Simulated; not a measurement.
**BH3Br (doublet): PBE, BLYP, revPBE over a scan of the distance B1–H4 along a hydrogen transfer, cc-pVDZ**

Aim: run BH3Br (doublet) with these functionals over a scan of the distance B1–H4 along a hydrogen transfer, and hold them against the top wave-function level at the same points.

Program: an electronic-structure code, Gaussian basis. Level of theory: cc-pVDZ, all electrons in the functionals. These are calculated values, not measurements.

The runs, in order: PBE, BLYP, revPBE, at 1.110 Å; 1.194 Å; 1.310 Å; 1.426 Å; 1.542 Å; 1.658 Å; 1.775 Å; 1.891 Å; 2.007 Å.

8 further runs of the same task are left out: 1 for a known fault of the program, 5 that didn't finish, 2 set aside as unsound or not needed.

## Step 1: The geometry

The geometry derives from fragments relaxed apart (PBE0/def2-TZVP) and kept rigid, so it is no stationary point. A hydrogen atom is moved between rigid fragments. No spin-orbit coupling is included. The filled d shell of Br may be among the frozen orbitals whatever the setting's name suggests; the logs give the count.

5 atoms, charge 0, spin multiplicity 2.

Atoms are counted from 1 here; the program's logs count them from 0.

Bond lengths: B1–H2 1.193 Å, B1–H3 1.193 Å, B1–H4 1.193 Å. Angles: H2–B1–H3 120.0°, H2–B1–H4 120.0°, H3–B1–H4 120.0°.

No dispersion term is added.

The geometry shown and the zero of energy belong to the point 1.194 Å. The yardstick, UCCSDT(Q), and other wave-function levels (R restricted, U unrestricted, valence and pair active spaces) come from earlier runs.

## Step 2: PBE, 1.110 Å

The input, in.yaml:

```yaml
crystal:
  periodic: [false, false, false]
  atoms:
    - {symbol: B, position_ang: [-3.014080, 0.000000, 0.000000]}
    - {symbol: H, position_ang: [-3.610813, 1.033571, 0.000000]}
    - {symbol: H, position_ang: [-3.610814, -1.033571, 0.000000]}
    - {symbol: H, position_ang: [-1.904080, 0.000000, 0.000000]}
    - {symbol: Br, position_ang: [0.522920, 0.000000, 0.000000]}
basis:
  gaussian: {orbitals: cc-pVDZ}
magnetization: {spin_polarized: true, initial_magnetization: 1}
hamiltonian: {xc: {name: PBE}}
output: {orbitals: {seedname: orbitals}}
```

The run is started by

```
$ dft run in.yaml --threads 1 --pin off --events-out ev --progress --plain --max-ram 2393MiB
```

The program printed, shortened:

```text
Functional definition: PBE
  name "PBE"
  cite "Perdew, Burke & Ernzerhof, Phys. Rev. Lett. 77, 3865 (1996) doi:10.1103/PhysRevLett.77.3865"
  parent pbe
[...]
688 factors; their error is unknown
[...]
mean field -70755.91507833 eV, -2600.2319190470 hartree, gradient 6.0e-6 eV, S^2 0.751098; 8 other end points of the search recorded, 0 dependent functions left out
reference -70755.91510662 eV, -2600.2319200866 hartree; 22, 21 occupied and 34, 35 virtual orbitals, 688 factors
Total energy: -70755.91510662 eV, -2600.2319200866 hartree
```

Run time: 3.6 s. Hardware: 1 thread of Intel Xeon 6975P-C, shared host.

From the report: ⟨S²⟩ of the determinant 0.751 (pure doublet: 0.75).

## Step 3: PBE, 1.194 Å

The input, in.yaml:

```yaml
crystal:
  periodic: [false, false, false]
  atoms:
    - {symbol: B, position_ang: [-3.014978, 0.000000, 0.000000]}
    - {symbol: H, position_ang: [-3.611711, 1.033571, 0.000000]}
    - {symbol: H, position_ang: [-3.611711, -1.033571, 0.000000]}
    - {symbol: H, position_ang: [-1.821512, 0.000000, 0.000000]}
    - {symbol: Br, position_ang: [0.522022, 0.000000, 0.000000]}
basis:
  gaussian: {orbitals: cc-pVDZ}
magnetization: {spin_polarized: true, initial_magnetization: 1}
hamiltonian: {xc: {name: PBE}}
output: {orbitals: {seedname: orbitals}}
```

Launched as before.

The program printed, shortened:

```text
Functional definition: PBE
  name "PBE"
  cite "Perdew, Burke & Ernzerhof, Phys. Rev. Lett. 77, 3865 (1996) doi:10.1103/PhysRevLett.77.3865"
  parent pbe
[...]
688 factors; their error is unknown
[...]
mean field -70756.10326394 eV, -2600.2388347403 hartree, gradient 3.2e-6 eV, S^2 0.751148; 8 other end points of the search recorded, 0 dependent functions left out
reference -70756.10329216 eV, -2600.2388357774 hartree; 22, 21 occupied and 34, 35 virtual orbitals, 688 factors
Total energy: -70756.10329216 eV, -2600.2388357774 hartree
```

Wall time 3.5 s (1 thread of Intel Xeon 6975P-C, shared host).

From the report: ⟨S²⟩ of the determinant 0.751 (pure doublet: 0.75).

## Step 4: PBE, 1.310 Å

The input, in.yaml:

```yaml
crystal:
  periodic: [false, false, false]
  atoms:
    - {symbol: B, position_ang: [-3.016231, 0.000000, 0.000000]}
    - {symbol: H, position_ang: [-3.612964, 1.033571, 0.000000]}
    - {symbol: H, position_ang: [-3.612964, -1.033571, 0.000000]}
    - {symbol: H, position_ang: [-1.706231, 0.000000, 0.000000]}
    - {symbol: Br, position_ang: [0.520769, 0.000000, 0.000000]}
basis:
  gaussian: {orbitals: cc-pVDZ}
magnetization: {spin_polarized: true, initial_magnetization: 1}
hamiltonian: {xc: {name: PBE}}
output: {orbitals: {seedname: orbitals}}
```

Same command.

The program printed, shortened:

```text
Functional definition: PBE
  name "PBE"
  cite "Perdew, Burke & Ernzerhof, Phys. Rev. Lett. 77, 3865 (1996) doi:10.1103/PhysRevLett.77.3865"
  parent pbe
[...]
688 factors; their error is unknown
[...]
mean field -70756.10862500 eV, -2600.2390317558 hartree, gradient 6.2e-6 eV, S^2 0.751362; 8 other end points of the search recorded, 0 dependent functions left out
reference -70756.10865312 eV, -2600.2390327892 hartree; 22, 21 occupied and 34, 35 virtual orbitals, 688 factors
Total energy: -70756.10865312 eV, -2600.2390327892 hartree
```

Wall time 3.2 s (1 thread of Intel Xeon 6975P-C, shared host).

From the report: ⟨S²⟩ of the determinant 0.751 (pure doublet: 0.75).

From 1.194 Å: -0.5 kJ/mol.

## Step 5: PBE, 1.426 Å

The input, in.yaml:

```yaml
crystal:
  periodic: [false, false, false]
  atoms:
    - {symbol: B, position_ang: [-3.017478, 0.000000, 0.000000]}
    - {symbol: H, position_ang: [-3.614211, 1.033571, 0.000000]}
    - {symbol: H, position_ang: [-3.614211, -1.033571, 0.000000]}
    - {symbol: H, position_ang: [-1.591478, 0.000000, 0.000000]}
    - {symbol: Br, position_ang: [0.519522, 0.000000, 0.000000]}
basis:
  gaussian: {orbitals: cc-pVDZ}
magnetization: {spin_polarized: true, initial_magnetization: 1}
hamiltonian: {xc: {name: PBE}}
output: {orbitals: {seedname: orbitals}}
```

The command is unchanged.

The program printed, shortened:

```text
Functional definition: PBE
  name "PBE"
  cite "Perdew, Burke & Ernzerhof, Phys. Rev. Lett. 77, 3865 (1996) doi:10.1103/PhysRevLett.77.3865"
  parent pbe
[...]
688 factors; their error is unknown
[...]
mean field -70755.96202416 eV, -2600.2336442741 hartree, gradient 6.2e-6 eV, S^2 0.751887; 9 other end points of the search recorded, 0 dependent functions left out
reference -70755.96205220 eV, -2600.2336453046 hartree; 22, 21 occupied and 34, 35 virtual orbitals, 688 factors
Total energy: -70755.96205220 eV, -2600.2336453046 hartree
```

It took 2.8 s on 1 thread of Intel Xeon 6975P-C, shared host.

From the report: ⟨S²⟩ of the determinant 0.752 (pure doublet: 0.75).

From 1.194 Å: +13.6 kJ/mol.

## Step 6: PBE, 1.542 Å

The input, in.yaml:

```yaml
crystal:
  periodic: [false, false, false]
  atoms:
    - {symbol: B, position_ang: [-3.018725, 0.000000, 0.000000]}
    - {symbol: H, position_ang: [-3.615459, 1.033571, 0.000000]}
    - {symbol: H, position_ang: [-3.615459, -1.033571, 0.000000]}
    - {symbol: H, position_ang: [-1.476725, 0.000000, 0.000000]}
    - {symbol: Br, position_ang: [0.518275, 0.000000, 0.000000]}
basis:
  gaussian: {orbitals: cc-pVDZ}
magnetization: {spin_polarized: true, initial_magnetization: 1}
hamiltonian: {xc: {name: PBE}}
output: {orbitals: {seedname: orbitals}}
```

Launched as before.

The program printed, shortened:

```text
Functional definition: PBE
  name "PBE"
  cite "Perdew, Burke & Ernzerhof, Phys. Rev. Lett. 77, 3865 (1996) doi:10.1103/PhysRevLett.77.3865"
  parent pbe
[...]
688 factors; their error is unknown
[...]
mean field -70755.77492638 eV, -2600.2267685577 hartree, gradient 3.9e-5 eV, S^2 0.752836; 7 other end points of the search recorded, 0 dependent functions left out
reference -70755.77495441 eV, -2600.2267695878 hartree; 22, 21 occupied and 34, 35 virtual orbitals, 688 factors
Total energy: -70755.77495441 eV, -2600.2267695878 hartree
```

Wall time 2.2 s (1 thread of Intel Xeon 6975P-C, shared host).

From the report: ⟨S²⟩ of the determinant 0.753 (pure doublet: 0.75).

From 1.194 Å: +31.7 kJ/mol.

## Step 7: PBE, 1.658 Å

The input, in.yaml:

```yaml
crystal:
  periodic: [false, false, false]
  atoms:
    - {symbol: B, position_ang: [-3.019973, 0.000000, 0.000000]}
    - {symbol: H, position_ang: [-3.616706, 1.033571, 0.000000]}
    - {symbol: H, position_ang: [-3.616706, -1.033571, 0.000000]}
    - {symbol: H, position_ang: [-1.361973, 0.000000, 0.000000]}
    - {symbol: Br, position_ang: [0.517027, 0.000000, 0.000000]}
basis:
  gaussian: {orbitals: cc-pVDZ}
magnetization: {spin_polarized: true, initial_magnetization: 1}
hamiltonian: {xc: {name: PBE}}
output: {orbitals: {seedname: orbitals}}
```

The command is unchanged.

The program printed, shortened:

```text
Functional definition: PBE
  name "PBE"
  cite "Perdew, Burke & Ernzerhof, Phys. Rev. Lett. 77, 3865 (1996) doi:10.1103/PhysRevLett.77.3865"
  parent pbe
[...]
688 factors; their error is unknown
[...]
mean field -70755.62577300 eV, -2600.2212872722 hartree, gradient 4.4e-5 eV, S^2 0.753860; 6 other end points of the search recorded, 0 dependent functions left out
reference -70755.62580116 eV, -2600.2212883068 hartree; 22, 21 occupied and 34, 35 virtual orbitals, 688 factors
Total energy: -70755.62580116 eV, -2600.2212883068 hartree
```

Run time: 2.2 s. Hardware: 1 thread of Intel Xeon 6975P-C, shared host.

From the report: ⟨S²⟩ of the determinant 0.754 (pure doublet: 0.75).

From 1.194 Å: +46.1 kJ/mol.

## Step 8: PBE, 1.775 Å

The input, in.yaml:

```yaml
crystal:
  periodic: [false, false, false]
  atoms:
    - {symbol: B, position_ang: [-3.021231, 0.000000, 0.000000]}
    - {symbol: H, position_ang: [-3.617964, 1.033571, 0.000000]}
    - {symbol: H, position_ang: [-3.617964, -1.033571, 0.000000]}
    - {symbol: H, position_ang: [-1.246231, 0.000000, 0.000000]}
    - {symbol: Br, position_ang: [0.515769, 0.000000, 0.000000]}
basis:
  gaussian: {orbitals: cc-pVDZ}
magnetization: {spin_polarized: true, initial_magnetization: 1}
hamiltonian: {xc: {name: PBE}}
output: {orbitals: {seedname: orbitals}}
```

The command is unchanged.

The program printed, shortened:

```text
Functional definition: PBE
  name "PBE"
  cite "Perdew, Burke & Ernzerhof, Phys. Rev. Lett. 77, 3865 (1996) doi:10.1103/PhysRevLett.77.3865"
  parent pbe
[...]
688 factors; their error is unknown
[...]
mean field -70755.56063542 eV, -2600.2188935100 hartree, gradient 7.2e-6 eV, S^2 0.754014; 6 other end points of the search recorded, 0 dependent functions left out
reference -70755.56066382 eV, -2600.2188945537 hartree; 22, 21 occupied and 34, 35 virtual orbitals, 688 factors
Total energy: -70755.56066382 eV, -2600.2188945537 hartree
```

It took 2.1 s on 1 thread of Intel Xeon 6975P-C, shared host.

From the report: ⟨S²⟩ of the determinant 0.754 (pure doublet: 0.75).

From 1.194 Å: +52.4 kJ/mol.

## Step 9: PBE, 1.891 Å

The input, in.yaml:

```yaml
crystal:
  periodic: [false, false, false]
  atoms:
    - {symbol: B, position_ang: [-3.022478, 0.000000, 0.000000]}
    - {symbol: H, position_ang: [-3.619211, 1.033571, 0.000000]}
    - {symbol: H, position_ang: [-3.619211, -1.033571, 0.000000]}
    - {symbol: H, position_ang: [-1.131478, 0.000000, 0.000000]}
    - {symbol: Br, position_ang: [0.514522, 0.000000, 0.000000]}
basis:
  gaussian: {orbitals: cc-pVDZ}
magnetization: {spin_polarized: true, initial_magnetization: 1}
hamiltonian: {xc: {name: PBE}}
output: {orbitals: {seedname: orbitals}}
```

Same command.

The program printed, shortened:

```text
Functional definition: PBE
  name "PBE"
  cite "Perdew, Burke & Ernzerhof, Phys. Rev. Lett. 77, 3865 (1996) doi:10.1103/PhysRevLett.77.3865"
  parent pbe
[...]
688 factors; their error is unknown
[...]
mean field -70755.57561945 eV, -2600.2194441631 hartree, gradient 4.3e-6 eV, S^2 0.753160; 9 other end points of the search recorded, 0 dependent functions left out
reference -70755.57564815 eV, -2600.2194452179 hartree; 22, 21 occupied and 34, 35 virtual orbitals, 688 factors
Total energy: -70755.57564815 eV, -2600.2194452179 hartree
```

Run time: 3.1 s. Hardware: 1 thread of Intel Xeon 6975P-C, shared host.

From the report: ⟨S²⟩ of the determinant 0.753 (pure doublet: 0.75).

From 1.194 Å: +50.9 kJ/mol.

## Step 10: PBE, 2.007 Å

The input, in.yaml:

```yaml
crystal:
  periodic: [false, false, false]
  atoms:
    - {symbol: B, position_ang: [-3.023725, 0.000000, 0.000000]}
    - {symbol: H, position_ang: [-3.620459, 1.033571, 0.000000]}
    - {symbol: H, position_ang: [-3.620459, -1.033571, 0.000000]}
    - {symbol: H, position_ang: [-1.016725, 0.000000, 0.000000]}
    - {symbol: Br, position_ang: [0.513275, 0.000000, 0.000000]}
basis:
  gaussian: {orbitals: cc-pVDZ}
magnetization: {spin_polarized: true, initial_magnetization: 1}
hamiltonian: {xc: {name: PBE}}
output: {orbitals: {seedname: orbitals}}
```

Launched as before.

The program printed, shortened:

```text
Functional definition: PBE
  name "PBE"
  cite "Perdew, Burke & Ernzerhof, Phys. Rev. Lett. 77, 3865 (1996) doi:10.1103/PhysRevLett.77.3865"
  parent pbe
[...]
688 factors; their error is unknown
[...]
mean field -70755.60195939 eV, -2600.2204121382 hartree, gradient 1.3e-5 eV, S^2 0.752261; 0 other end points of the search recorded, 0 dependent functions left out
reference -70755.60198838 eV, -2600.2204132033 hartree; 22, 21 occupied and 34, 35 virtual orbitals, 688 factors
Total energy: -70755.60198838 eV, -2600.2204132033 hartree
```

Run time: 0.66 s. Hardware: 1 thread of Intel Xeon 6975P-C, shared host.

From the report: ⟨S²⟩ of the determinant 0.752 (pure doublet: 0.75).

From 1.194 Å: +48.4 kJ/mol.

## Step 11: BLYP, 1.110 Å

The input, in.yaml:

```yaml
crystal:
  periodic: [false, false, false]
  atoms:
    - {symbol: B, position_ang: [-3.014080, 0.000000, 0.000000]}
    - {symbol: H, position_ang: [-3.610813, 1.033571, 0.000000]}
    - {symbol: H, position_ang: [-3.610814, -1.033571, 0.000000]}
    - {symbol: H, position_ang: [-1.904080, 0.000000, 0.000000]}
    - {symbol: Br, position_ang: [0.522920, 0.000000, 0.000000]}
basis:
  gaussian: {orbitals: cc-pVDZ}
magnetization: {spin_polarized: true, initial_magnetization: 1}
hamiltonian: {xc: {name: BLYP}}
```

Same command.

The program printed, shortened:

```text
Functional definition: BLYP
  name "BLYP"
  cite "Becke, Phys. Rev. A 38, 3098 (1988) doi:10.1103/PhysRevA.38.3098"
  cite "Lee, Yang & Parr, Phys. Rev. B 37, 785 (1988) doi:10.1103/PhysRevB.37.785"
[...]
688 factors; their error is unknown
[...]
mean field -70768.16580966 eV, -2600.6821251195 hartree, gradient 4.8e-6 eV, S^2 0.750928; 8 other end points of the search recorded, 0 dependent functions left out
reference -70768.16609140 eV, -2600.6821354730 hartree; 22, 21 occupied and 34, 35 virtual orbitals, 688 factors
Total energy: -70768.16609140 eV, -2600.6821354730 hartree
```

Run time: 3.5 s. Hardware: 1 thread of Intel Xeon 6975P-C, shared host.

From the report: ⟨S²⟩ of the determinant 0.751 (pure doublet: 0.75).

## Step 12: BLYP, 1.194 Å

The input, in.yaml:

```yaml
crystal:
  periodic: [false, false, false]
  atoms:
    - {symbol: B, position_ang: [-3.014978, 0.000000, 0.000000]}
    - {symbol: H, position_ang: [-3.611711, 1.033571, 0.000000]}
    - {symbol: H, position_ang: [-3.611711, -1.033571, 0.000000]}
    - {symbol: H, position_ang: [-1.821512, 0.000000, 0.000000]}
    - {symbol: Br, position_ang: [0.522022, 0.000000, 0.000000]}
basis:
  gaussian: {orbitals: cc-pVDZ}
magnetization: {spin_polarized: true, initial_magnetization: 1}
hamiltonian: {xc: {name: BLYP}}
```

Launched as before.

The program printed, shortened:

```text
Functional definition: BLYP
  name "BLYP"
  cite "Becke, Phys. Rev. A 38, 3098 (1988) doi:10.1103/PhysRevA.38.3098"
  cite "Lee, Yang & Parr, Phys. Rev. B 37, 785 (1988) doi:10.1103/PhysRevB.37.785"
[...]
688 factors; their error is unknown
[...]
mean field -70768.33895256 eV, -2600.6884880037 hartree, gradient 2.7e-6 eV, S^2 0.750985; 8 other end points of the search recorded, 0 dependent functions left out
reference -70768.33923363 eV, -2600.6884983329 hartree; 22, 21 occupied and 34, 35 virtual orbitals, 688 factors
Total energy: -70768.33923363 eV, -2600.6884983329 hartree
```

It took 3.5 s on 1 thread of Intel Xeon 6975P-C, shared host.

From the report: ⟨S²⟩ of the determinant 0.751 (pure doublet: 0.75).

## Step 13: BLYP, 1.310 Å

The input, in.yaml:

```yaml
crystal:
  periodic: [false, false, false]
  atoms:
    - {symbol: B, position_ang: [-3.016231, 0.000000, 0.000000]}
    - {symbol: H, position_ang: [-3.612964, 1.033571, 0.000000]}
    - {symbol: H, position_ang: [-3.612964, -1.033571, 0.000000]}
    - {symbol: H, position_ang: [-1.706231, 0.000000, 0.000000]}
    - {symbol: Br, position_ang: [0.520769, 0.000000, 0.000000]}
basis:
  gaussian: {orbitals: cc-pVDZ}
magnetization: {spin_polarized: true, initial_magnetization: 1}
hamiltonian: {xc: {name: BLYP}}
```

Launched as before.

The program printed, shortened:

```text
Functional definition: BLYP
  name "BLYP"
  cite "Becke, Phys. Rev. A 38, 3098 (1988) doi:10.1103/PhysRevA.38.3098"
  cite "Lee, Yang & Parr, Phys. Rev. B 37, 785 (1988) doi:10.1103/PhysRevB.37.785"
[...]
688 factors; their error is unknown
[...]
mean field -70768.32552147 eV, -2600.6879944203 hartree, gradient 7.2e-6 eV, S^2 0.751173; 8 other end points of the search recorded, 0 dependent functions left out
reference -70768.32580145 eV, -2600.6880047091 hartree; 22, 21 occupied and 34, 35 virtual orbitals, 688 factors
Total energy: -70768.32580145 eV, -2600.6880047091 hartree
```

Wall time 3.3 s (1 thread of Intel Xeon 6975P-C, shared host).

From the report: ⟨S²⟩ of the determinant 0.751 (pure doublet: 0.75).

From 1.194 Å: +1.3 kJ/mol.

## Step 14: BLYP, 1.426 Å

The input, in.yaml:

```yaml
crystal:
  periodic: [false, false, false]
  atoms:
    - {symbol: B, position_ang: [-3.017478, 0.000000, 0.000000]}
    - {symbol: H, position_ang: [-3.614211, 1.033571, 0.000000]}
    - {symbol: H, position_ang: [-3.614211, -1.033571, 0.000000]}
    - {symbol: H, position_ang: [-1.591478, 0.000000, 0.000000]}
    - {symbol: Br, position_ang: [0.519522, 0.000000, 0.000000]}
basis:
  gaussian: {orbitals: cc-pVDZ}
magnetization: {spin_polarized: true, initial_magnetization: 1}
hamiltonian: {xc: {name: BLYP}}
```

Same command.

The program printed, shortened:

```text
Functional definition: BLYP
  name "BLYP"
  cite "Becke, Phys. Rev. A 38, 3098 (1988) doi:10.1103/PhysRevA.38.3098"
  cite "Lee, Yang & Parr, Phys. Rev. B 37, 785 (1988) doi:10.1103/PhysRevB.37.785"
[...]
688 factors; their error is unknown
[...]
mean field -70768.16054276 eV, -2600.6819315645 hartree, gradient 7.4e-6 eV, S^2 0.751609; 8 other end points of the search recorded, 0 dependent functions left out
reference -70768.16082164 eV, -2600.6819418128 hartree; 22, 21 occupied and 34, 35 virtual orbitals, 688 factors
Total energy: -70768.16082164 eV, -2600.6819418128 hartree
```

Run time: 2.4 s. Hardware: 1 thread of Intel Xeon 6975P-C, shared host.

From the report: ⟨S²⟩ of the determinant 0.752 (pure doublet: 0.75).

From 1.194 Å: +17.2 kJ/mol.

## Step 15: BLYP, 1.542 Å

The input, in.yaml:

```yaml
crystal:
  periodic: [false, false, false]
  atoms:
    - {symbol: B, position_ang: [-3.018725, 0.000000, 0.000000]}
    - {symbol: H, position_ang: [-3.615459, 1.033571, 0.000000]}
    - {symbol: H, position_ang: [-3.615459, -1.033571, 0.000000]}
    - {symbol: H, position_ang: [-1.476725, 0.000000, 0.000000]}
    - {symbol: Br, position_ang: [0.518275, 0.000000, 0.000000]}
basis:
  gaussian: {orbitals: cc-pVDZ}
magnetization: {spin_polarized: true, initial_magnetization: 1}
hamiltonian: {xc: {name: BLYP}}
```

Launched as before.

The program printed, shortened:

```text
Functional definition: BLYP
  name "BLYP"
  cite "Becke, Phys. Rev. A 38, 3098 (1988) doi:10.1103/PhysRevA.38.3098"
  cite "Lee, Yang & Parr, Phys. Rev. B 37, 785 (1988) doi:10.1103/PhysRevB.37.785"
[...]
688 factors; their error is unknown
[...]
mean field -70767.95370869 eV, -2600.6743305526 hartree, gradient 4.6e-5 eV, S^2 0.752425; 7 other end points of the search recorded, 0 dependent functions left out
reference -70767.95398687 eV, -2600.6743407754 hartree; 22, 21 occupied and 34, 35 virtual orbitals, 688 factors
Total energy: -70767.95398687 eV, -2600.6743407754 hartree
```

It took 2.2 s on 1 thread of Intel Xeon 6975P-C, shared host.

From the report: ⟨S²⟩ of the determinant 0.752 (pure doublet: 0.75).

From 1.194 Å: +37.2 kJ/mol.

## Step 16: BLYP, 1.658 Å

The input, in.yaml:

```yaml
crystal:
  periodic: [false, false, false]
  atoms:
    - {symbol: B, position_ang: [-3.019973, 0.000000, 0.000000]}
    - {symbol: H, position_ang: [-3.616706, 1.033571, 0.000000]}
    - {symbol: H, position_ang: [-3.616706, -1.033571, 0.000000]}
    - {symbol: H, position_ang: [-1.361973, 0.000000, 0.000000]}
    - {symbol: Br, position_ang: [0.517027, 0.000000, 0.000000]}
basis:
  gaussian: {orbitals: cc-pVDZ}
magnetization: {spin_polarized: true, initial_magnetization: 1}
hamiltonian: {xc: {name: BLYP}}
```

Launched as before.

The program printed, shortened:

```text
Functional definition: BLYP
  name "BLYP"
  cite "Becke, Phys. Rev. A 38, 3098 (1988) doi:10.1103/PhysRevA.38.3098"
  cite "Lee, Yang & Parr, Phys. Rev. B 37, 785 (1988) doi:10.1103/PhysRevB.37.785"
[...]
688 factors; their error is unknown
[...]
mean field -70767.78311053 eV, -2600.6680611858 hartree, gradient 9.2e-6 eV, S^2 0.753371; 6 other end points of the search recorded, 0 dependent functions left out
reference -70767.78338883 eV, -2600.6680714132 hartree; 22, 21 occupied and 34, 35 virtual orbitals, 688 factors
Total energy: -70767.78338883 eV, -2600.6680714132 hartree
```

Wall time 2.2 s (1 thread of Intel Xeon 6975P-C, shared host).

From the report: ⟨S²⟩ of the determinant 0.753 (pure doublet: 0.75).

From 1.194 Å: +53.6 kJ/mol.

(Continued in part 2 of 2.)
